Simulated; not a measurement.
# SnO: guest atoms put in, part 2 of 3

The task, for SnO: put H on empty sites and find the uptake energy and the swelling.

DFT r2SCAN, scalar-relativistic, plane waves, PAW. The steps go on from the part before.

## 7. More of the same log: 2 H put on empty site 1 of 1 host cells, relaxed

The log, continued:

```text
SCF iter   8: F=—  HF=-13244.800666 eV  |F-HF|=—  |Δ(HF+E_count)|=   1.45e-9  Δρ=1.49e-6  dr2=1.96e-9  dr2_τ=6.52e-11  ethr=3.65e-11  ⟨swp⟩=2.0  Hψ=5459  notcnv=0  defer=2
SCF iter   9: F=-13244.800666 eV  HF=-13244.800666 eV  |F-HF|=2.00e-11  |Δ(HF+E_count)|=  2.78e-10  Δρ=2.08e-7  dr2=1.77e-11  dr2_τ=2.09e-12  ethr=1.00e-12  ⟨swp⟩=9.2  Hψ=17301  notcnv=0
SCF 5 converged in 9 iterations: F = -13244.800666 eV  dr2 = 1.77e-11
relax step   5: F+E_penalty+E_count = -13244.80066634 eV  Δ(F+E_penalty+E_count) = -3.695e-3 eV  max|allowed force component| = 3.354e-2 eV/Å  Δτ_max = 0.0509 Å  P = -0.081 GPa  Ω = 80.863 Å³  energy of the carried Pulay correction = +1.090e-3 eV  (9 SCF iters, accepted)
Crystal: 6 atoms, lattice volume = 80.636 Å³
Basis set: ecut = 500 eV, 2039 PW (Γ), exchange–correlation on 100×192×120 points (64 copies of the dense FFT grid, shifted against one another)
iter 1 solved again at ethr=1.28e-6 eV; its pass at ethr=3.10e-3 eV (dr2=5.37e-4 eV) is discarded
SCF iter   1: F=—  HF=-13244.800340 eV  |F-HF|=—  |Δ(HF+E_count)|=         —  Δρ=8.12e-4  dr2=5.04e-4  dr2_τ=7.69e-4  ethr=1.28e-6  ⟨swp⟩=2.0  Hψ=18035  notcnv=0
preconditioner: auto → LDOS  [metal: Δε(μ)=0.027 eV  Ē_g=19.609 eV  σ=0.100 eV  W_gap=0.15  n_scr=20 (ndim 8)  ℏωp=26.8 eV  f_vac=0.061  D(μ)=0.90/eV (n_scr^D=2)  β→1.0]
SCF iter   2: F=—  HF=-13244.801087 eV  |F-HF|=—  |Δ(HF+E_count)|=   7.47e-4  Δρ=3.05e-4  dr2=6.26e-5  dr2_τ=1.05e-5  ethr=1.20e-6  ⟨swp⟩=2.1  Hψ=4677  notcnv=0
SCF iter   3: F=—  HF=-13244.801079 eV  |F-HF|=—  |Δ(HF+E_count)|=   8.22e-6  Δρ=1.37e-4  dr2=1.03e-5  dr2_τ=1.65e-6  ethr=1.49e-7  ⟨swp⟩=2.0  Hψ=4562  notcnv=0
SCF iter   4: F=—  HF=-13244.801077 eV  |F-HF|=—  |Δ(HF+E_count)|=   2.00e-6  Δρ=2.24e-5  dr2=5.04e-7  dr2_τ=5.36e-8  ethr=2.46e-8  ⟨swp⟩=2.2  Hψ=4809  notcnv=0
SCF iter   5: F=-13244.801076 eV  HF=-13244.801077 eV  |F-HF|=7.16e-8  |Δ(HF+E_count)|=   6.16e-8  Δρ=1.01e-5  dr2=8.89e-8  dr2_τ=5.06e-9  ethr=9.23e-10  ⟨swp⟩=11.2  Hψ=24569  notcnv=0
SCF 6 converged in 5 iterations: F = -13244.801076 eV  dr2 = 8.89e-8
relax step   6: F+E_penalty+E_count = -13244.80107650 eV  Δ(F+E_penalty+E_count) = -4.102e-4 eV  max|allowed force component| = 2.499e-2 eV/Å  Δτ_max = 0.0062 Å  P = -0.054 GPa  Ω = 80.636 Å³  energy of the carried Pulay correction = +1.157e-3 eV  (5 SCF iters, dr2 threshold 3.88e-7 eV, accepted)
Crystal: 6 atoms, lattice volume = 80.581 Å³
iter 1 solved again at ethr=1.28e-7 eV; its pass at ethr=3.10e-3 eV (dr2=5.39e-5 eV) is discarded
SCF iter   1: F=—  HF=-13244.801079 eV  |F-HF|=—  |Δ(HF+E_count)|=         —  Δρ=3.78e-4  dr2=5.52e-5  dr2_τ=1.05e-3  ethr=1.28e-7  ⟨swp⟩=2.1  Hψ=16391  notcnv=0
preconditioner: auto → LDOS  [metal: Δε(μ)=0.027 eV  Ē_g=19.621 eV  σ=0.100 eV  W_gap=0.15  n_scr=20 (ndim 8)  ℏωp=26.8 eV  f_vac=0.061  D(μ)=0.89/eV (n_scr^D=2)  β→1.0]
SCF iter   2: F=—  HF=-13244.801189 eV  |F-HF|=—  |Δ(HF+E_count)|=   1.10e-4  Δρ=1.24e-4  dr2=6.67e-6  dr2_τ=8.11e-7  ethr=1.28e-7  ⟨swp⟩=2.0  Hψ=5765  notcnv=0
SCF iter   3: F=—  HF=-13244.801188 eV  |F-HF|=—  |Δ(HF+E_count)|=   9.49e-7  Δρ=4.71e-5  dr2=1.37e-6  dr2_τ=1.48e-7  ethr=1.59e-8  ⟨swp⟩=2.0  Hψ=5762  notcnv=0
SCF iter   4: F=-13244.801187 eV  HF=-13244.801187 eV  |F-HF|=2.84e-9  |Δ(HF+E_count)|=   3.17e-7  Δρ=6.76e-6  dr2=3.70e-8  dr2_τ=6.48e-9  ethr=2.25e-10  ⟨swp⟩=8.6  Hψ=24624  notcnv=0
SCF 7 converged in 4 iterations: F = -13244.801187 eV  dr2 = 3.70e-8
relax step   7: F+E_penalty+E_count = -13244.80118742 eV  Δ(F+E_penalty+E_count) = -1.109e-4 eV  max|allowed force component| = 2.011e-2 eV/Å  Δτ_max = 0.0036 Å  P = +0.074 GPa  Ω = 80.581 Å³  energy of the carried Pulay correction = +1.174e-3 eV  (4 SCF iters, dr2 threshold 9.47e-8 eV, accepted)
Basis set: ecut = 500 eV, 2039 PW (Γ), exchange–correlation on 108×180×120 points (64 copies of the dense FFT grid, shifted against one another)
Initial wavefunctions: pseudopotential atomic-orbital guess (no wavefunctions were taken with the density)
iter 1 solved again at ethr=5.79e-8 eV; its pass at ethr=3.10e-3 eV (dr2=2.43e-5 eV) is discarded
SCF iter   1: F=—  HF=-13244.800041 eV  |F-HF|=—  |Δ(HF+E_count)|=         —  Δρ=1.37e-4  dr2=1.35e-6  dr2_τ=6.48e-6  ethr=5.79e-8  ⟨swp⟩=3.7  Hψ=23303  notcnv=0
preconditioner: auto → LDOS  [metal: Δε(μ)=0.027 eV  Ē_g=19.619 eV  σ=0.100 eV  W_gap=0.15  n_scr=20 (ndim 8)  ℏωp=26.8 eV  f_vac=0.062  D(μ)=0.89/eV (n_scr^D=2)  β→1.0]
SCF iter   2: F=—  HF=-13244.800051 eV  |F-HF|=—  |Δ(HF+E_count)|=   9.87e-6  Δρ=1.34e-5  dr2=8.84e-8  dr2_τ=9.90e-9  ethr=3.22e-9  ⟨swp⟩=2.0  Hψ=5351  notcnv=0
SCF iter   3: F=—  HF=-13244.800051 eV  |F-HF|=—  |Δ(HF+E_count)|=   1.04e-8  Δρ=6.21e-6  dr2=2.44e-8  dr2_τ=4.42e-9  ethr=2.10e-10  ⟨swp⟩=2.0  Hψ=5763  notcnv=0
SCF iter   4: F=—  HF=-13244.800051 eV  |F-HF|=—  |Δ(HF+E_count)|=   6.91e-9  Δρ=1.66e-6  dr2=1.70e-9  dr2_τ=6.52e-11  ethr=5.82e-11  ⟨swp⟩=3.0  Hψ=5933  notcnv=0
SCF iter   5: F=-13244.800051 eV  HF=-13244.800051 eV  |F-HF|=5.09e-11  |Δ(HF+E_count)|=  4.29e-10  Δρ=3.01e-7  dr2=5.76e-11  dr2_τ=1.88e-12  ethr=1.00e-12  ⟨swp⟩=8.1  Hψ=17299  notcnv=0
SCF 8 converged in 5 iterations: F = -13244.800051 eV  dr2 = 5.76e-11
relax step   8: F+E_penalty+E_count = -13244.80005073 eV  Δ(F+E_penalty+E_count) = +1.137e-3 eV  max|allowed force component| = 2.036e-2 eV/Å  Δτ_max = 0.0000 Å  P = +0.077 GPa  Ω = 80.581 Å³  stress off target by 1.15e-1 GPa  SCF on the basis re-selected at this cell (its energy is not comparable with the rows above)  (5 SCF iters)
basis re-selected at this cell: Δ(F+E_penalty+E_count) = +1.137e-3 eV, ΔP = +0.003 GPa vs the last step (what re-selecting the basis moved, of the pressure what is left beyond the Pulay correction that the steps carried, after the strain that the cell walked since its last selection, with what the two solves' SCF thresholds leave and, on support functions, any second-order correction that the steps lacked; it is no measure of the basis error at this ecutwfc). The dense FFT grid was sized anew with the basis: this SCF ran on 27×45×30 points, the steps before it on 25×48×30, so part of this shift can come from that change (see relax.cell in the input reference). This SCF's stress stands 1.15e-1 GPa from its target on what of the cell is left free (relax.cell.stress_tol is 1.20e-1 GPa) and its largest allowed force component is 2.04e-2 eV/Å (relax.f_tol is 2.50e-2 eV/Å): within both
SCF converged after 5 iterations
Free energy (F): -13244.800051 eV
Harris-Foulkes:  -13244.800051 eV  (|F-HF|=5.09e-11)
Internal energy: -13244.795577 eV  (E = F + TS)
E sigma→0 (E₀):  -13244.797814 eV
Entropy (-TS):   -0.004473 eV (-0.746 meV/atom)
Fermi energy:    8.844500 eV
--- Per-component energies (eV) ---
  E_band       = -267.985728
  E_kinetic    = 753.421702
  E_local      = -3291.829517  (includes V_loc(G=0)·N_el)
  E_nonlocal   = 34.157613
  E_hartree    = 1732.129915
  E_xc         = -912.305799
  E_vxc        = -442.667098  (∫ρ·V_xc dr)
  E_paw        = -8646.146587  (= ΣΔE_a)
  E_vpaw       = -812.806360  (= ΣTr[D̂ρ^β])
  E_aug_tail   = 0.001236  (compensation charges beyond the density's cutoff)
  E_vtau       = 27.477324  (kinetic-family band-sum trace: ∫τ·v_τ [+ j·A + Jᵃ·Aᵃ] dr)
  E_ewald      = -2915.630900
  E_core_change = 1.406758  (= ΣΔE_core)
  E_smearing   = -0.004473  (= −TS)
  E_closure    = 0.000000  (closes the sum)
  Σ components = -13244.800051   (vs F -13244.800051, Δ=0.00e0)
--- Forces (eV/Å), atoms counted from 1 ---
  atom   1  Sn     0.00000000     0.02036484    -0.00006155
  atom   2  Sn    -0.00000000    -0.02036484    -0.00006155
  atom   3  O     -0.00000000    -0.00917198    -0.00002197
  atom   4  O      0.00000000     0.00917198    -0.00002197
  atom   5  H     -0.00000000     0.00085553     0.00008347
  atom   6  H      0.00000000    -0.00085553     0.00008347
  max |Σ_I F_I| component: 1.08e-7 eV/Å
--- Stress (GPa, compression-positive) ---
        0.052403      -0.000000       0.000000
       -0.000000       0.064995       0.000000
        0.000000       0.000000       0.114948
  P = ⅓ Tr σ = 0.0774 GPa (0.774 kbar)
--- Band table (eV; the first three rows and the last of 120) ---
  k-point 0: bands = ["-14.5969", "-14.2296", "-14.0363", "-14.0040", "-13.9681", "-13.9624", "-13.9314", "-13.9275", "-13.9007", "-13.8989", "-12.7502", "-10.2903", "-0.7939", "-0.2236", "1.3676", "3.0536", "4.0656", "4.2794", "5.2306", "5.3977", "9.5899", "11.0331", "13.3113", "13.5046", "13.8054", "14.1689", "14.6536"]
  k-point 1: bands = ["-14.5714", "-14.2075", "-14.0389", "-13.9967", "-13.9871", "-13.9680", "-13.9363", "-13.9358", "-13.9010", "-13.8975", "-12.6629", "-10.3888", "-0.9636", "-0.2376", "1.6664", "3.1431", "3.2979", "4.8429", "5.0470", "5.3161", "9.9143", "11.2269", "12.6577", "13.1642", "13.9259", "14.1633", "14.6628"]
  k-point 2: bands = ["-14.5031", "-14.1683", "-14.0580", "-14.0434", "-13.9781", "-13.9677", "-13.9456", "-13.9349", "-13.9011", "-13.8958", "-12.4169", "-10.6707", "-1.2216", "-0.3700", "2.3360", "2.7058", "3.3994", "4.5414", "4.9772", "5.0754", "10.7532", "11.5073", "12.1839", "12.2713", "14.1882", "14.4161", "14.6668"]
  k-point 119: bands = ["-14.4125", "-14.4125", "-13.9811", "-13.9811", "-13.9566", "-13.9566", "-13.9386", "-13.9386", "-13.8853", "-13.8853", "-11.2294", "-11.2294", "-0.5740", "-0.5740", "1.7750", "1.7750", "4.7873", "4.7873", "5.2611", "5.2611", "6.8318", "6.8318", "12.1751", "12.1751", "14.1350", "14.1350", "16.0794"]
--- Relaxed structure (7 steps of the walk, 6 accepted, 1 SCFs on fresh bases) ---
  F+E_penalty+E_count = -13244.80005073 eV   max|allowed force component| = 2.036e-2 eV/Å   (the final SCF, on the basis selected at the relaxed cell)
  cell:  # Å, volume = 80.5807 Å³
    - [3.4334126224662818, 9.885834119962317e-18, -8.070332545713641e-19]
    - [1.7986324046917412e-17, 5.903354548298152, -1.4528861429066321e-33]
    - [-9.363329616295144e-19, -9.264913489967042e-34, 3.975630006867132]
  atoms:
    - { symbol: Sn, position: [-1.0011241814373856e-18, 0.20263965655476948, 0.5417066203372878] }
    - { symbol: Sn, position: [0.5, 0.7973603434452304, 1.041706620337288] }
    - { symbol: O, position: [-4.74196720803475e-19, 0.06106859413332392, 1.041706876908991] }
    - { symbol: O, position: [0.5, 0.9389314058666761, 0.5417068769089906] }
    - { symbol: H, position: [1.971020981567063e-18, 0.633497650012837, 0.04169023095372157] }
    - { symbol: H, position: [0.5, 0.3665023499871632, 0.5416902309537216] }
```

Run time: 3.4 min. Hardware: 2 threads of Intel Xeon 6975P-C (Granite Rapids), shared host; peak memory 0.7 GiB.

Step by step:

| step | energy from step 1 (eV/cell) | largest force component (eV/Å) | pressure (GPa) | volume (Å³) |
| --- | --- | --- | --- | --- |
| 1 | 0.0000 | 0.0462 | 0.18 | 84.64 |
| 2 | -0.0024 | 0.0413 | -0.28 | 84.19 |
| 3 | -0.0057 | 0.0267 | -0.33 | 82.88 |
| 4x | -0.0058 | 0.1049 | 0.42 | 78.83 |
| 5 | -0.0094 | 0.0335 | -0.08 | 80.86 |
| 6 | -0.0098 | 0.0250 | -0.05 | 80.64 |
| 7 | -0.0099 | 0.0201 | 0.07 | 80.58 |
| 8 | -0.0088 | 0.0204 | 0.08 | 80.58 |

Step 1 is the start. Step 8 repeats the geometry before on a plane-wave basis chosen anew for that cell, so the energy can jump there without any move; the table keeps such jumps. 1 step was tried and not accepted (marked x).

| input's cell | before | after | change |
| --- | --- | --- | --- |
| a (Å) | 3.423 | 3.433 | +0.3 % |
| b (Å) | 6.227 | 5.903 | -5.2 % |
| c (Å) | 3.971 | 3.976 | +0.1 % |
| volume (Å³/atom) | 14.11 | 13.43 | -4.8 % |

The largest move, 0.12 Å, apart from the change of the cell, is shared by several atoms, H6 among them.

Density in a lattice plane of the grid's cell (edges 5.90 and 3.98 Å, at 0.000 of the third edge), which holds Sn and O and H.

Ten even steps from ' ' (0.01 e/Å³) to '@' (14.50 e/Å³):
```
..::::..                                        
                                                
                                                
        ......                                  
      ::==++--..                                
    ..==%%@@##--                                
    ..--%%@@**::                                
      ..--==--..                                
        ....                                    
                                                
                                                
..::::..                                        
--====::..                                    ..
--====::..                                    ..
```
Columns run along the first of these edges and rows up along the second, over one cell in 24 and 14 even steps from the bottom left corner. Atoms in the plane (fractional): Sn at (0.20, 0.54), O at (0.06, 0.04), H at (0.63, 0.04).

ELF in the same plane.

Ten even steps from ' ' (0.00) to '@' (1.00):
```
######%%##++::..      ..==%%@@@@@@%%++..  ..++##
**####**==::....::..    ..==##%%%%**--..  ..--++
------::..::::------::    ..::====::..      ..::
............::----====::                        
  ..::..      ::--==++==::                      
..::..        ..--==++++--..                    
..::..        ..--==++++--                      
  ..::..    ..::--==++==..                      
..........::::----====::      ....              
====--::::::::::----::    ..--++==--..      ..::
########++--........    ..++%%%%%%**--..  ..--++
######%%##++::..      ..++@@@@@@@@%%++::  ::++##
##====##%%**==..      ::##@@@@@@@@@@**::  ::**%%
##====##%%**==..      ::##@@@@@@@@@@**::  ::**%%
```
Columns run along the first of these edges and rows up along the second, over one cell in 24 and 14 even steps from the bottom left corner. Atoms in the plane (fractional): Sn at (0.20, 0.54), O at (0.06, 0.04), H at (0.63, 0.04).

Both are smooth fields of the valence electrons: close to the nuclei they are not physical.

Maxima of ELF outside the ion cores: 1.00 at H; 0.84 in the shell around O, 0.6 Å from O; 0.55 beside Sn, off the lines to its neighbours, 1.4 Å from Sn.

## 8. Changing settings: ecutwfc 14.7 Ry, xc lda

Input file input.yaml:

```yaml
crystal:
  lattice:
    - [3.4334126225, 0.0, 0.0]
    - [0.0, 5.9033545483, 0.0]
    - [0.0, 0.0, 3.9756300069]
  atoms:
    - { symbol: Sn, position: [0.0, 0.2026396566, 0.5417066203] }
    - { symbol: Sn, position: [0.5, 0.7973603434, 1.0417066203] }
    - { symbol: O, position: [0.0, 0.0610685941, 1.0417068769] }
    - { symbol: O, position: [0.5, 0.9389314059, 0.5417068769] }
    - { symbol: H, position: [0.0, 0.63349765, 0.041690231] }
    - { symbol: H, position: [0.5, 0.36650235, 0.541690231] }
basis:
  ecutwfc: "14.7 Ry"
kpoints:
  mp_grid: { grid: [10, 6, 8] }
hamiltonian:
  xc: lda
scf:
  occupations: { method: gaussian, width: 0.1 }
output:
  forces: true
  eigenvalues: true
  stress: true
```

On the command line:

```bash
dft run input.yaml --threads 2 --pin off --max-ram 5120MiB --backend cpu --events-out ev --progress --plain --runs-dir out
```

Log, shortened:

```text
Warning: at least one further symmetry operation maps every atom of the structure, as the run holds it, onto an atom to within 2.20e-5 (fractional), and is not used: no operation is sought that the atoms, as the run holds them, miss by more than 2.00e-5, twice crystal.symmetry.tolerance [...]
Warning: basis.ecutwfc = 200.00368890801178 eV is below the records' recommended 420 eV, and the density's cutoff is lower with it unless basis.ecutrho_ratio is high enough to keep the records' density cutoff: compare with a run at a higher cutoff
Warning: RAYON_NUM_THREADS=2 ignored (pool sized by the plan → 2); use --threads N
[...]
Pseudopotentials: kind: paw
[...]
Free energy (F): -12876.315311 eV
[...]
E sigma→0 (E₀):  -12876.312644 eV
Entropy (-TS):   -0.005335 eV (-0.889 meV/atom)
Fermi energy:    8.505893 eV
[...]
--- Forces (eV/Å), atoms counted from 1 ---
  atom   1  Sn     0.00000000     0.25793696    -0.00001422
  atom   2  Sn     0.00000000    -0.25793696    -0.00001422
  atom   3  O      0.00000000    -0.37397975    -0.00007914
  atom   4  O      0.00000000     0.37397975    -0.00007914
  atom   5  H      0.00000000    -0.25101982     0.00005067
  atom   6  H      0.00000000     0.25101982     0.00005067
[...]
--- Stress (GPa, compression-positive) ---
        1.121316       0.000000       0.000000
        0.000000       2.543270       0.000000
        0.000000       0.000000      15.332885
  P = ⅓ Tr σ = 6.3325 GPa (63.325 kbar)
--- Band table (eV; the first three rows and the last of 120) ---
[... band rows left out ...]
[...]
```

It took 5 s on 2 threads of Intel Xeon 6975P-C (Granite Rapids), shared host; peak memory 0.4 GiB.

| run | ending | energy change | pressure (GPa) | gap (eV) | force (eV/Å) | cycles | time |
| --- | --- | --- | --- | --- | --- | --- | --- |
| step 6 | converged | - | 0.1 | 0.00 | 0.02 | - | 3.4 min |
| variant | converged | not comparable | 6.3 | 0.00 | 0.37 | 8 | 5 s |

Total energies don't compare across a change of functional; the pressure goes from 0.1 to 6.3 GPa and the largest force goes from 0.02 to 0.37 eV/Å. The cutoff changed too. The cutoff is under what these potentials recommend, as the log warns, so basis error is mixed in.

## 9. Next: 1 H put on empty site 1 in a repeat of 4 host cells


The cell holds 8 Sn, 8 O, 1 H: a = 7.614 Å, b = 4.935 Å, c = 7.617 Å, α = 90.00°, β = 90.00°, γ = 90.00°.

[end of part 2 of 3]
